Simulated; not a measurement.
# CoW4: one candidate of a structure search, part 3 of 3

Aim: relax a trial structure of CoW4 and see where it ends.

DFT PBE, scalar-relativistic, plane waves, PAW. Earlier steps stand in the parts before.

### 4 Full relaxation

The end of the coarse run is made exact in the group found at a tolerance of 0.06 Å and reduced to its primitive cell.

File input.yaml:

```yaml
crystal:
  lattice:
    - [2.7668437324, 0.0, 0.0]
    - [-1.3834218662, 2.3961569606, 0.0]
    - [0.0, 0.0, 23.180345339]
  atoms:
    - { symbol: Co, position: [0.3333333333, 0.6666666667, 0.5], spin: 0.26 }
    - { symbol: Co, position: [0.6666666667, 0.3333333333, 0.0], spin: -0.26 }
    - { symbol: W, position: [0.3333333333, 0.6666666667, 0.6963068001] }
    - { symbol: W, position: [0.3333333333, 0.6666666667, 0.9102634607] }
    - { symbol: W, position: [0.3333333333, 0.6666666667, 0.0897365393] }
    - { symbol: W, position: [0.3333333333, 0.6666666667, 0.3036931999] }
    - { symbol: W, position: [0.6666666667, 0.3333333333, 0.5897367757] }
    - { symbol: W, position: [0.6666666667, 0.3333333333, 0.8036933579] }
    - { symbol: W, position: [0.6666666667, 0.3333333333, 0.1963066421] }
    - { symbol: W, position: [0.6666666667, 0.3333333333, 0.4102632243] }
basis:
  ecutwfc: 420
kpoints:
  mp_grid: { grid: [18, 18, 2] }
hamiltonian:
  xc: pbe
scf:
  occupations: { method: gaussian, width: 0.1 }
output:
  forces: true
  stress: true
  eigenvalues: true
  populations: true
magnetization:
  spin_polarized: true
relax:
  adjacent_minimum: "off"
  f_tol: 0.01
  max_steps: 80
  cell: { stress_tol: 0.05 }
```

The run is started by

```console
> dft run input.yaml --threads 4 --pin off --max-ram 8192MiB --backend cpu --events-out ev --progress --plain --runs-dir out
```

The log of the run:

```text
Warning: RAYON_NUM_THREADS=4 ignored (pool sized by the plan → 4); use --threads N
Engine: dft, x86_64-unknown-linux-gnu
Pseudopotentials: kind: paw
Pseudopotential: Co, paw, valence charge 17, recommended cutoff 420 eV (normal), Co.paw
Pseudopotential: W, paw, valence charge 14, recommended cutoff 420 eV (normal), W.paw
Functional definition: PBE
  parameter kappa = 0.804
  parameter beta = 0.06672455060314922
  exchange = pbe_x(kappa = kappa, mu = beta*pi^2/3)
  correlation = pbe_c(beta = beta)
Crystal: 10 atoms, lattice volume = 153.681 Å³
Basis set: ecut = 420 eV, 3005 PW (Γ), exchange–correlation on 40×40×320 points (8 copies of the dense FFT grid, shifted against one another)
Bands: 88, of which v1, the nominal top of the filled ones, is band 73 counted from 1 (72 counted from 0)
Symmetry: 12 space group operations
Space group: P-6m2 (ITA 187), of the structure as read, at distance tolerance 5.4e-5 Å
Magnetic group: BNS 194.267 (UNI 1497), of the structure as read, at distance tolerance 5.4e-5 Å
k-points: 74 of 648 (time reversal used)
Non-local potential: Co, projectors of the file, l = 0: 3, l = 1: 2, l = 2: 3, l = 3: 1
Non-local potential: W, projectors of the file, l = 0: 3, l = 1: 2, l = 2: 2, l = 3: 1
PAW form: soft (Blöchl's): semilocal exchange-correlation on the pseudo side does not see the compensation charge
PAW one-centre angular grid: Co, 590 points (default); XC on 64 Gauss nodes
PAW one-centre angular grid: W, 590 points (default); XC on 64 Gauss nodes
Initial density: superposition of atomic densities (chi_scale 0.1, normalization cell, long waves 67 % of neutral atoms (reshape's long-wave potential 1.67 eV rms, cloud 2.88 Å wide))
Starting moments: Σ|m| = 0.52 μB on 2 of 10 sites
Starting magnetic order: antiferromagnet; an inversion exchanges its spin sublattices: spin-degenerate at every k-point
Initial wavefunctions: pseudopotential atomic-orbital guess
Functional: x = pbe(κ = 0.804, μ = 0.2195149727645171), c = pbe(β = 0.06672455060314922)
SCF iter   1: F=—  HF=-93329.349856 eV  |F-HF|=—  |Δ(HF+E_count)|=         —  Δρ=7.28e-2 (↑7.28e-2 ↓7.28e-2)  dr2=2.49e2  dr2_m=4.43e-3  M=-0.000 μB ∫|m|=0.477 μB  β_m=0.30  ethr=3.10e-3  ⟨swp⟩=5.6  Hψ=43639  notcnv=0  defer=16
Mixer restart at iter 1: flushing history
preconditioner: auto → Kerker (q_TF=auto, 2.705 Å⁻¹)  [metal: Δε(μ)=0.004 eV  Ē_g=4.953 eV  σ=0.100 eV  W_gap=0.02  n_scr=48 (ndim 8)  ℏωp=24.3 eV  f_vac=0.000  D(μ)=11.38/eV (n_scr^D=140)]
spin=Collinear: Kerker preconditioning applied to the charge; magnetization (m = ρ↑ − ρ↓) channel mixes plain (no charge-response kernel on spin).
SCF iter   2: F=—  HF=-93331.166069 eV  |F-HF|=—  |Δ(HF+E_count)|=    1.82e0  Δρ=3.51e-2 (↑3.51e-2 ↓3.51e-2)  dr2=9.68e1  dr2_m=2.06e-3  M=0.000 μB ∫|m|=0.521 μB  β_m=0.42  ethr=3.10e-3  ⟨swp⟩=2.8  Hψ=28026  notcnv=0  defer=870
SCF iter   3: F=—  HF=-93328.351031 eV  |F-HF|=—  |Δ(HF+E_count)|=    2.82e0  Δρ=2.63e-2 (↑2.63e-2 ↓2.63e-2)  dr2=2.67e1  dr2_m=1.51e-2  M=-0.000 μB ∫|m|=0.435 μB  β_m=0.40  ethr=3.10e-3  ⟨swp⟩=2.8  Hψ=21240  notcnv=0  defer=884
SCF iter   4: F=—  HF=-93326.411672 eV  |F-HF|=—  |Δ(HF+E_count)|=    1.94e0  Δρ=1.81e-2 (↑1.81e-2 ↓1.81e-2)  dr2=1.97e0  dr2_m=9.80e-3  M=0.000 μB ∫|m|=0.413 μB  β_m=0.49  ethr=3.10e-3  ⟨swp⟩=3.0  Hψ=19836  notcnv=0  defer=886
SCF iter   5: F=—  HF=-93326.495256 eV  |F-HF|=—  |Δ(HF+E_count)|=   8.36e-2  Δρ=1.44e-2 (↑1.44e-2 ↓1.44e-2)  dr2=9.45e-1  dr2_m=1.58e-3  M=0.000 μB ∫|m|=0.379 μB  β_m=0.75  ethr=1.35e-3  ⟨swp⟩=2.2  Hψ=19254  notcnv=0  defer=862
SCF iter   6: F=—  HF=-93327.084416 eV  |F-HF|=—  |Δ(HF+E_count)|=   5.89e-1  Δρ=3.53e-3 (↑3.52e-3 ↓3.53e-3)  dr2=7.32e-2  dr2_m=4.20e-4  M=0.000 μB ∫|m|=0.366 μB  β_m=0.81  ethr=6.47e-4  ⟨swp⟩=2.2  Hψ=25480  notcnv=0  defer=864
SCF iter   7: F=—  HF=-93327.076091 eV  |F-HF|=—  |Δ(HF+E_count)|=         —  Δρ=2.86e-3 (↑2.86e-3 ↓2.86e-3)  dr2=5.89e-2  dr2_m=4.39e-5  M=-0.000 μB ∫|m|=0.355 μB  β_m=0.81  ethr=5.01e-5  ⟨swp⟩=2.2  Hψ=19562  notcnv=0  defer=822
SCF iter   8: F=—  HF=-93327.081449 eV  |F-HF|=—  |Δ(HF+E_count)|=   5.36e-3  Δρ=4.73e-4 (↑4.67e-4 ↓4.73e-4)  dr2=7.35e-4  dr2_m=5.01e-5  M=0.000 μB ∫|m|=0.349 μB  β_m=0.90  ethr=4.04e-5  ⟨swp⟩=2.0  Hψ=16532  notcnv=0  defer=806
SCF iter   9: F=—  HF=-93327.081403 eV  |F-HF|=—  |Δ(HF+E_count)|=   4.55e-5  Δρ=1.53e-4 (↑1.53e-4 ↓1.08e-4)  dr2=1.83e-4  dr2_m=1.29e-5  M=0.000 μB ∫|m|=0.343 μB  β_m=0.95  ethr=5.04e-7  ⟨swp⟩=2.0  Hψ=23852  notcnv=0  defer=808
SCF iter  10: F=—  HF=-93327.081404 eV  |F-HF|=—  |Δ(HF+E_count)|=   9.12e-7  Δρ=1.64e-4 (↑5.01e-5 ↓1.64e-4)  dr2=4.85e-5  dr2_m=5.52e-6  M=-0.000 μB ∫|m|=0.339 μB  β_m=0.93  ethr=1.25e-7  ⟨swp⟩=2.0  Hψ=15381  notcnv=0  defer=808
SCF iter  11: F=—  HF=-93327.081409 eV  |F-HF|=—  |Δ(HF+E_count)|=   4.48e-6  Δρ=2.56e-4 (↑2.56e-4 ↓5.66e-5)  dr2=9.46e-5  dr2_m=1.66e-5  M=0.000 μB ∫|m|=0.335 μB  β_m=0.93  ethr=3.32e-8  ⟨swp⟩=2.0  Hψ=23997  notcnv=0  defer=808
SCF iter  12: F=—  HF=-93327.081403 eV  |F-HF|=—  |Δ(HF+E_count)|=   5.27e-6  Δρ=2.45e-4 (↑2.41e-4 ↓2.45e-4)  dr2=3.28e-4  dr2_m=7.41e-7  M=0.000 μB ∫|m|=0.325 μB  β_m=0.63  ethr=3.32e-8  ⟨swp⟩=2.5  Hψ=24293  notcnv=0  defer=812  recentre
SCF iter  13: F=—  HF=-93327.081407 eV  |F-HF|=—  |Δ(HF+E_count)|=   3.35e-6  Δρ=1.18e-4 (↑1.18e-4 ↓1.17e-4)  dr2=5.67e-5  dr2_m=4.83e-7  M=0.000 μB ∫|m|=0.320 μB  β_m=0.67  ethr=3.32e-8  ⟨swp⟩=2.3  Hψ=24214  notcnv=0  defer=808
SCF iter  14: F=—  HF=-93327.081402 eV  |F-HF|=—  |Δ(HF+E_count)|=   4.44e-6  Δρ=3.84e-5 (↑3.84e-5 ↓3.24e-5)  dr2=1.35e-5  dr2_m=1.97e-7  M=0.000 μB ∫|m|=0.319 μB  β_m=0.63  ethr=3.32e-8  ⟨swp⟩=2.0  Hψ=16429  notcnv=0  defer=809
SCF iter  15: F=—  HF=-93327.081403 eV  |F-HF|=—  |Δ(HF+E_count)|=   5.69e-7  Δρ=1.81e-5 (↑1.81e-5 ↓1.03e-5)  dr2=1.74e-6  dr2_m=1.43e-7  M=0.000 μB ∫|m|=0.318 μB  β_m=0.59  ethr=9.25e-9  ⟨swp⟩=1.8  Hψ=14120  notcnv=0  defer=808
SCF iter  16: F=—  HF=-93327.081403 eV  |F-HF|=—  |Δ(HF+E_count)|=   1.03e-7  Δρ=1.12e-5 (↑8.02e-6 ↓1.12e-5)  dr2=5.09e-7  dr2_m=1.39e-8  M=0.000 μB ∫|m|=0.315 μB  β_m=0.80  ethr=1.19e-9  ⟨swp⟩=2.0  Hψ=19383  notcnv=0  defer=808
SCF iter  17: F=—  HF=-93327.081403 eV  |F-HF|=—  |Δ(HF+E_count)|=   8.25e-8  Δρ=7.77e-6 (↑5.04e-6 ↓7.77e-6)  dr2=3.12e-7  dr2_m=2.88e-9  M=0.000 μB ∫|m|=0.314 μB  β_m=0.85  ethr=3.49e-10  ⟨swp⟩=2.0  Hψ=15754  notcnv=0  defer=808
SCF iter  18: F=—  HF=-93327.081403 eV  |F-HF|=—  |Δ(HF+E_count)|=   1.09e-8  Δρ=2.74e-6 (↑2.16e-6 ↓2.74e-6)  dr2=5.36e-8  dr2_m=3.51e-10  M=0.000 μB ∫|m|=0.314 μB  β_m=0.89  ethr=2.14e-10  ⟨swp⟩=1.8  Hψ=14483  notcnv=0  defer=808
SCF iter  19: F=—  HF=-93327.081403 eV  |F-HF|=—  |Δ(HF+E_count)|=  2.04e-10  Δρ=1.85e-6 (↑1.03e-6 ↓1.85e-6)  dr2=1.26e-8  dr2_m=5.55e-10  M=0.000 μB ∫|m|=0.314 μB  β_m=0.94  ethr=3.67e-11  ⟨swp⟩=2.0  Hψ=18651  notcnv=0  defer=808
SCF iter  20: F=—  HF=-93327.081403 eV  |F-HF|=—  |Δ(HF+E_count)|=  3.20e-10  Δρ=1.15e-6 (↑4.28e-7 ↓1.15e-6)  dr2=3.68e-9  dr2_m=3.90e-10  M=0.000 μB ∫|m|=0.314 μB  β_m=0.97  ethr=8.66e-12  ⟨swp⟩=1.5  Hψ=14363  notcnv=0  defer=808
SCF iter  21: F=-93327.081403 eV  HF=-93327.081403 eV  |F-HF|=8.22e-9  |Δ(HF+E_count)|=  2.33e-10  Δρ=1.28e-6 (↑1.28e-6 ↓8.34e-7)  dr2=8.65e-9  dr2_m=7.35e-11  M=0.000 μB ∫|m|=0.314 μB  ethr=2.52e-12  ⟨swp⟩=8.1  Hψ=50253  notcnv=0
SCF 1 converged in 21 iterations: F = -93327.081403 eV  dr2 = 8.65e-9
relax step   1: F+E_penalty+E_count = -93327.08140280 eV  Δ(F+E_penalty+E_count) = +0.000e0 eV  max|allowed force component| = 7.575e-2 eV/Å  Δτ_max = 0.0000 Å  P = -0.899 GPa  Ω = 153.681 Å³  (21 SCF iters, dr2 threshold 1.00e-7 eV, accepted)
[... 34 lines left out ...]
relax step   2: F+E_penalty+E_count = -93327.06748871 eV  Δ(F+E_penalty+E_count) = +1.391e-2 eV  max|allowed force component| = 3.534e-1 eV/Å  Δτ_max = 0.0180 Å  P = +1.881 GPa  Ω = 152.136 Å³  energy of the carried Pulay correction = +7.593e-4 eV  (24 SCF iters, dr2 threshold 1.00e-6 eV, rejected (line search))
[... 31 lines left out ...]
relax step   3: F+E_penalty+E_count = -93327.08393207 eV  Δ(F+E_penalty+E_count) = -2.529e-3 eV  max|allowed force component| = 5.241e-3 eV/Å  Δτ_max = 0.0039 Å  P = -0.033 GPa  Ω = 153.181 Å³  energy of the carried Pulay correction = +2.450e-4 eV  (25 SCF iters, accepted)
[... 18 lines left out ...]
relax step   4: F+E_penalty+E_count = -93327.08395705 eV  Δ(F+E_penalty+E_count) = -2.498e-5 eV  max|allowed force component| = 8.635e-4 eV/Å  Δτ_max = 0.0004 Å  P = +0.004 GPa  Ω = 153.156 Å³  energy of the carried Pulay correction = +2.571e-4 eV  (13 SCF iters, dr2 threshold 1.59e-8 eV, accepted)
[... 17 lines left out ...]
relax step   5: F+E_penalty+E_count = -93327.08369823 eV  Δ(F+E_penalty+E_count) = +2.588e-4 eV  max|allowed force component| = 8.510e-4 eV/Å  Δτ_max = 0.0000 Å  P = +0.003 GPa  Ω = 153.156 Å³  stress off target by 3.79e-3 GPa  SCF on the basis re-selected at this cell (its energy is not comparable with the rows above)  (12 SCF iters)
basis re-selected at this cell: Δ(F+E_penalty+E_count) = +2.588e-4 eV, ΔP = -0.001 GPa vs the last step (what re-selecting the basis moved, of the pressure what is left beyond the Pulay correction that the steps carried, after the strain that the cell walked since its last selection, with what the two solves' SCF thresholds leave and, on support functions, any second-order correction that the steps lacked; it is no measure of the basis error at this ecutwfc). This SCF's stress stands 3.79e-3 GPa from its target on what of the cell is left free (relax.cell.stress_tol is 5.00e-2 GPa) and its largest allowed force component is 8.51e-4 eV/Å (relax.f_tol is 1.00e-2 eV/Å): within both
SCF converged after 12 iterations
Magnetization: -0.0000 μB (73.0000 up, 73.0000 down)
Absolute magnetization: 0.2136 μB (∫|ρ↑−ρ↓|, with the PAW one-centre terms)
Spin contamination: 0.0161 ħ² per cell (⟨S²⟩ above its minimum at these occupations)
Per-site moments (μB) at R_I (Å): [(0.08218555776442261, 1.079002625969955), (-0.08218562631564504, 1.0790026677485665), (-0.002783280410655091, 1.1403317240143254), (0.0038333882275138555, 1.0790026677485665), (0.003833388227513665, 1.0790026677485665), (-0.0027832804106550165, 1.1403317240143254), (-0.003833383136675117, 1.079002625969955), (0.0027832833339690483, 1.1403317240143254), (0.0027832833339691302, 1.1403317240143254), (-0.003833383136675301, 1.079002625969955)]
Free energy (F): -93327.083698 eV
Harris-Foulkes:  -93327.083698 eV  (|F-HF|=5.82e-11)
Internal energy: -93327.037628 eV  (E = F + TS)
E sigma→0 (E₀):  -93327.060663 eV
Entropy (-TS):   -0.046070 eV (-4.607 meV/atom)
Fermi energy:    20.955991 eV
--- Per-component energies (eV) ---
  E_band       = -1190.323071
  E_kinetic    = 4504.921265
  E_local      = -13006.630135  (includes V_loc(G=0)·N_el)
  E_nonlocal   = 913.492592
  E_hartree    = 5345.442222
  E_xc         = -2450.829127
  E_vxc        = -2317.273359  (∫ρ·V_xc dr)
  E_paw        = -71529.234422  (= ΣΔE_a)
  E_vpaw       = -1975.716924  (= ΣTr[D̂ρ^β])
  E_aug_tail   = -0.000315  (compensation charges beyond the density's cutoff)
  E_ewald      = -17104.199708
  E_smearing   = -0.046070  (= −TS)
  E_closure    = -0.000000  (closes the sum)
  Σ components = -93327.083698   (vs F -93327.083698, Δ=0.00e0)
--- Forces (eV/Å), atoms counted from 1 ---
  atom   1  Co    -0.00000000    -0.00000000    -0.00000000
  atom   2  Co     0.00000000     0.00000000     0.00000000
  atom   3  W      0.00000000     0.00000000     0.00017169
  atom   4  W      0.00000000     0.00000000     0.00085099
  atom   5  W      0.00000000     0.00000000    -0.00085099
  atom   6  W      0.00000000     0.00000000    -0.00017169
  atom   7  W     -0.00000000    -0.00000000    -0.00085030
  atom   8  W     -0.00000000    -0.00000000    -0.00017130
  atom   9  W     -0.00000000    -0.00000000     0.00017130
  atom  10  W     -0.00000000    -0.00000000     0.00085030
  max |Σ_I F_I| component: 2.08e-17 eV/Å
--- Stress (GPa, compression-positive) ---
        0.003793       0.000000       0.000000
        0.000000       0.003793      -0.000000
        0.000000      -0.000000       0.001576
  P = ⅓ Tr σ = 0.0031 GPa (0.031 kbar)
--- Band table (eV; the first three rows and the last of 148) ---
  k-point 0 ↑: bands = ["-73.8524", "-73.7540", "-52.7724", "-52.7724", "-52.7429", "-52.7428", "-52.7058", "-52.7055", "-52.7006", "-52.7004", "-37.2817", "-37.2218", "-37.0184", "-37.0184", "-36.9040", "-36.9040", "-17.4619", "-17.4588", "-17.2315", "-17.2227", "-16.9440", "-16.9339", "-16.7278", "-16.7234", "-16.4077", "-16.4077", "-16.4077", "-16.4077", "-16.3747", "-16.3747", "-16.3746", "-16.3746", "-16.3395", "-16.3395", "-16.3394", "-16.3394", "-16.3281", "-16.3281", "-16.3281", "-16.3281", "11.9094", "12.2162", "12.4078", "13.1912", "13.5252", "14.2811", "14.6516", "14.8642", "15.8636", "15.8801", "18.8629", "18.8748", "18.8971", "18.9732", "19.3650", "19.4842", "19.4842", "19.5297", "19.5297", "19.5707", "19.5707", "19.5768", "19.5768", "19.6823", "19.7309", "19.8516", "20.4704", "20.4704", "20.5191", "20.5191", "20.5364", "20.5364", "20.7634", "20.7634", "20.7706", "20.7706", "20.9740", "20.9740", "20.9932", "21.2165", "21.2165", "21.2373", "21.2373", "21.4453", "23.2995", "23.2995", "23.3920", "23.3920"]
[... 3 lines left out ...]
--- Relaxed structure (4 steps of the walk, 3 accepted, 1 SCFs on fresh bases) ---
  F+E_penalty+E_count = -93327.08369823 eV   max|allowed force component| = 8.510e-4 eV/Å   (the final SCF, on the basis selected at the relaxed cell)
  cell:  # Å, volume = 153.1560 Å³
    - [2.7644405430650316, 1.0616774213591843e-33, 1.3264490964760916e-34]
    - [-1.3822202715325158, 2.3940757375459665, -1.1307318534843404e-19]
    - [1.1112860394176944e-33, -1.0938663568695968e-18, 23.141362990261204]
  atoms:
    - { symbol: Co, position: [0.3333333333333333, 0.6666666666666666, 0.5000000000000001] }
    - { symbol: Co, position: [0.6666666666666666, 0.33333333333333326, -1.8708990856342155e-21] }
    - { symbol: W, position: [0.3333333333333333, 0.6666666666666666, 0.6963625464203318] }
    - { symbol: W, position: [0.3333333333333333, 0.6666666666666666, 0.9104460429846453] }
    - { symbol: W, position: [0.3333333333333333, 0.6666666666666666, 0.0895539570153547] }
    - { symbol: W, position: [0.3333333333333333, 0.6666666666666666, 0.3036374535796683] }
    - { symbol: W, position: [0.6666666666666666, 0.33333333333333326, 0.5895539514911983] }
    - { symbol: W, position: [0.6666666666666666, 0.33333333333333326, 0.80363744595335] }
    - { symbol: W, position: [0.6666666666666666, 0.33333333333333326, 0.19636255404664998] }
    - { symbol: W, position: [0.6666666666666666, 0.33333333333333326, 0.41044604850880184] }
--- Löwdin populations: 10 sites ---
  site symbol       q [e]    m [muB]
     0     Co     16.7362     0.0819
     1     Co     16.7362    -0.0819
     2      W     13.8621    -0.0044
     3      W     13.9306     0.0052
     4      W     13.9306     0.0052
     5      W     13.8621    -0.0044
     6      W     13.9306    -0.0052
     7      W     13.8621     0.0044
     8      W     13.8621     0.0044
     9      W     13.9306    -0.0052
  spilling = 0.009291 (of n_electrons = 146.000000)
```

Run time: 30 min. Hardware: 4 threads of Intel Xeon at 2.50GHz (Skylake/Cascade Lake), shared host; peak memory 1.9 GiB.

Step by step:

```
step  energy from step 1 (eV/cell)  largest force component (eV/Å)  pressure (GPa)  volume (Å³)
   1                        0.0000                          0.0758           -0.90       153.68
   2                        0.0139                          0.3534            1.88       152.14
   3                       -0.0025                          0.0052           -0.03       153.18
   4                       -0.0026                          0.0009            0.00       153.16
   5                       -0.0023                          0.0009            0.00       153.16
```

Step 1 is the start. Step 5 repeats the geometry before it on a plane-wave basis chosen anew for that cell, so its energy need not be comparable with the rows above. Step 2 was tried and not accepted.

|  | before | after | change |
| --- | --- | --- | --- |
| a (Å) | 2.767 | 2.764 | -0.1 % |
| b (Å) | 2.767 | 2.764 | -0.1 % |
| c (Å) | 23.180 | 23.141 | -0.2 % |
| volume (Å³/atom) | 15.37 | 15.32 | -0.3 % |
| shortest distance (Å) | 2.623 | 2.616 | -0.3 % |
| space group (0.01 Å) | P6_3/mmc | P6_3/mmc | same |

Site by site:

| atom | moment in the atom's sphere (μB) | Löwdin electrons |
| --- | --- | --- |
| Co1 | 0.08 | 16.74 |
| Co2 | -0.08 | 16.74 |
| W3 | 0.00 | 13.86 |
| W4 | 0.00 | 13.93 |
| W5 | 0.00 | 13.93 |
| W6 | 0.00 | 13.86 |
| W7 | 0.00 | 13.93 |
| W8 | 0.00 | 13.86 |
| W9 | 0.00 | 13.86 |
| W10 | 0.00 | 13.93 |

The Löwdin counts miss 1.36 of the 146 electrons, which the atomic orbitals do not span, so they are no charges.

### 5 What came out

The summary covers parts 1 to 3. Changes of volume or cell count from the first structure of part 1.

| quantity | value |
| --- | --- |
| symmetry at the end (tolerance 0.05 Å) | space group P6_3/mmc (No. 194) |
| conventional cell | a = 2.764 Å, b = 2.764 Å, c = 23.141 Å, α = 90.00°, β = 90.00°, γ = 120.00° |
| volume | 15.32 Å³/atom |
| energy over the elements | +0.38 eV/atom |
| gap on the mesh | none (metal) |
| total moment | 0.00 μB/cell |

What this shows: The space group P6_3/mmc (No. 194) is kept, and the volume per atom shrinks by 4.0 % from the first guess. The formation energy is positive, so the separate elements lie lower. No finished test with a distortion of lower symmetry is shown, so the end may be a saddle point. Spin-orbit coupling is left out for W. Other magnetic orders were not searched.
